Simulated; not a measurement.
# Nudged elastic band run: Sn$_{6}$H$_{2}$NO$_{12}$

Input file:

```yaml
crystal:
  lattice:
    - [5.743827, 0.0, 0.0]
    - [1.79115, 5.45741, 0.0]
    - [0.0, 0.0, 19.067856]
  atoms:
    - { symbol: Sn, position: [0.3811443, 0.3811443, 0.1133614] }
    - { symbol: Sn, position: [0.0, 0.0, 0.0524443] }
    - { symbol: O, position: [0.075172, 0.6871166, 0.1133614] }
    - { symbol: O, position: [0.6871166, 0.075172, 0.1133614] }
    - { symbol: O, position: [0.1605061, 0.1605061, 0.1270001] }
    - { symbol: O, position: [0.6017825, 0.6017825, 0.0997227] }
    - { symbol: Sn, position: [0.14476416, 0.13460667, 0.24234648] }
    - { symbol: Sn, position: [0.7531568, 0.7510225, 0.17322364] }
    - { symbol: O, position: [0.84439124, 0.44220845, 0.23767885] }
    - { symbol: O, position: [0.4446572, 0.82860027, 0.23930495] }
    - { symbol: O, position: [0.90308569, 0.91969514, 0.24746211] }
    - { symbol: O, position: [0.35961383, 0.36530701, 0.22539813] }
    - { symbol: Sn, position: [0.81382067, 0.95564369, 0.35526787] }
    - { symbol: Sn, position: [0.54570195, 0.51656818, 0.3008478] }
    - { symbol: O, position: [0.52729637, 0.25718821, 0.366827] }
    - { symbol: O, position: [-0.01056278, 0.85508688, 0.46472633], spin: 0.26 }
    - { symbol: O, position: [0.67167004, 0.69409311, 0.37733366] }
    - { symbol: O, position: [0.09408367, 0.09713649, 0.34758748] }
    - { symbol: "N", position: [0.18286466, 0.92550046, 0.47129282], spin: 0.15 }
    - { symbol: H, position: [0.31110214, 0.8276899, 0.50641746] }
    - { symbol: H, position: [0.22289684, 1.01544091, 0.42671482] }
magnetization:
  spin_polarized: true
basis:
  ecutwfc: 420.0
kpoints:
  mp_grid: { grid: [2, 2, 1] }
hamiltonian:
  xc: pbe
  pseudopotentials: { kind: paw, paw: { folder: soft_1 } }
scf:
  occupations: { method: gaussian, width: 0.02 }
  lower_state_search: "off"
neb:
  images: 5
  f_tol: 0.03
  initial_path: idpp
  max_iterations: 20
  optimiser: lbfgs
  constraints: [{ sites: [0, 1, 2, 3, 4, 5] }]
  final_atoms:
    - { symbol: Sn, position: [0.38114427, 0.38114432, 0.11336142] }
    - { symbol: Sn, position: [0.0, 0.0, 0.05244428] }
    - { symbol: O, position: [0.07517197, 0.68711664, 0.11336142] }
    - { symbol: O, position: [0.68711656, 0.075172, 0.11336142] }
    - { symbol: O, position: [0.16050608, 0.1605061, 0.12700011] }
    - { symbol: O, position: [0.60178246, 0.60178254, 0.09972273] }
    - { symbol: Sn, position: [0.13971999, 0.12979884, 0.23691257] }
    - { symbol: Sn, position: [0.75494774, 0.74943857, 0.17606999] }
    - { symbol: O, position: [0.83439103, 0.42805686, 0.23473112] }
    - { symbol: O, position: [0.44611205, 0.82968123, 0.24225467] }
    - { symbol: O, position: [0.91499815, 0.91154667, 0.2546119] }
    - { symbol: O, position: [0.34487001, 0.3694843, 0.22308048] }
    - { symbol: Sn, position: [0.81023471, 0.91495605, 0.3660413] }
    - { symbol: Sn, position: [0.53197545, 0.49875993, 0.30104713] }
    - { symbol: O, position: [0.52568717, 0.21353853, 0.356032] }
    - { symbol: O, position: [0.23040114, 0.73017277, 0.37796328] }
    - { symbol: O, position: [0.72466456, 0.61318166, 0.37280861] }
    - { symbol: O, position: [0.10375311, 0.13257666, 0.35654081] }
    - { symbol: "N", position: [0.26717583, 0.94407029, 0.38593687] }
    - { symbol: H, position: [-0.14392744, 0.95214482, 0.45537921] }
    - { symbol: H, position: [0.33612114, 0.97905795, 0.43313127] }
  order_check: false
```

Run as:

```bash
$ dft run input.yaml --threads 4 --pin off --max-ram 10240MiB --backend cpu --events-out ev --progress --plain --runs-dir out
```

Output, in part (warnings, iteration lines):

```
NEB end point (image 0): max|allowed force component| = 1.310e-2 eV/Å (the criterion of neb.relax_end_points is 1.000e-2)
NEB end point (image 6): max|allowed force component| = 1.620e-2 eV/Å (the criterion of neb.relax_end_points is 1.000e-2)
NEB iter   1: max|band force component| = 7.096e0 eV/Å  barrier→ = 5.9243 eV  barrier← = 3.7441 eV  Δτ_max = 0.1074 Å  (133 SCF iters)
NEB iter   2: max|band force component| = 5.459e0 eV/Å  barrier→ = 5.3985 eV  barrier← = 3.2183 eV  Δτ_max = 0.2000 Å  (69 SCF iters)
NEB iter   3: max|band force component| = 1.164e1 eV/Å  barrier→ = 4.7317 eV  barrier← = 2.5516 eV  Δτ_max = 0.1728 Å  (77 SCF iters)
NEB iter   4: max|band force component| = 6.749e0 eV/Å  barrier→ = 4.5422 eV  barrier← = 2.3621 eV  Δτ_max = 0.0404 Å  (68 SCF iters)
NEB iter   5: max|band force component| = 4.662e0 eV/Å  barrier→ = 4.4347 eV  barrier← = 2.2546 eV  Δτ_max = 0.2000 Å  (55 SCF iters)
NEB iter   6: max|band force component| = 4.137e0 eV/Å  barrier→ = 4.0430 eV  barrier← = 1.8629 eV  Δτ_max = 0.0784 Å  (75 SCF iters)
NEB iter   7: max|band force component| = 1.331e0 eV/Å  barrier→ = 3.8795 eV  barrier← = 1.6994 eV  Δτ_max = 0.0593 Å  (66 SCF iters)
NEB iter   8: max|band force component| = 1.090e0 eV/Å  barrier→ = 3.7022 eV  barrier← = 1.5221 eV  Δτ_max = 0.0566 Å  (71 SCF iters)
[... lines left out ...]
Error: NEB band did not converge after 20 iterations: max|band force component| = 1.96e0 eV/Å (threshold 3.0e-2); raise `neb.max_iterations` in a new run, which can start from the last band evaluated (`neb.initial_path`, with `crystal.atoms` and `neb.final_atoms` set to its first and last images), …
```

It did not converge within its limit. The band didn't meet its force threshold, so its energies are provisional: the largest band force was still 1.96 eV/Å, and over the last iterations the top moved between 3.03 and 3.06 eV. Limits of this set-up: coarse k mesh, thin slab, slab without dipole correction.

Final band (atoms are numbered from 1 in the order of the input):

| image | path coordinate (Å) | energy (eV) | N19–H20 (Å) | Sn13–H20 (Å) | Sn14–O16 (Å) |
| --- | --- | --- | --- | --- | --- |
| 0 | 0.00 | 0.00 | 1.02 | 3.96 | 4.46 |
| 1 | 0.80 | 0.18 | 1.02 | 3.92 | 3.95 |
| 2 | 1.65 | 0.52 | 1.02 | 3.54 | 3.37 |
| 3 | 2.54 | 0.96 | 1.04 | 2.99 | 2.89 |
| 4 | 3.43 | 2.93 | 1.57 | 2.82 | 2.59 |
| 5 | 4.30 | 3.03 | 2.21 | 2.05 | 2.55 |
| 6 | 5.11 | 2.18 | 2.69 | 1.75 | 2.34 |

Time of the run: 31 min on 4 threads of Intel(R) Xeon(R) Platinum 8259CL CPU @ 2.50GHz (Skylake/Cascade Lake), with other jobs on the host, peak memory 4.3 GiB.
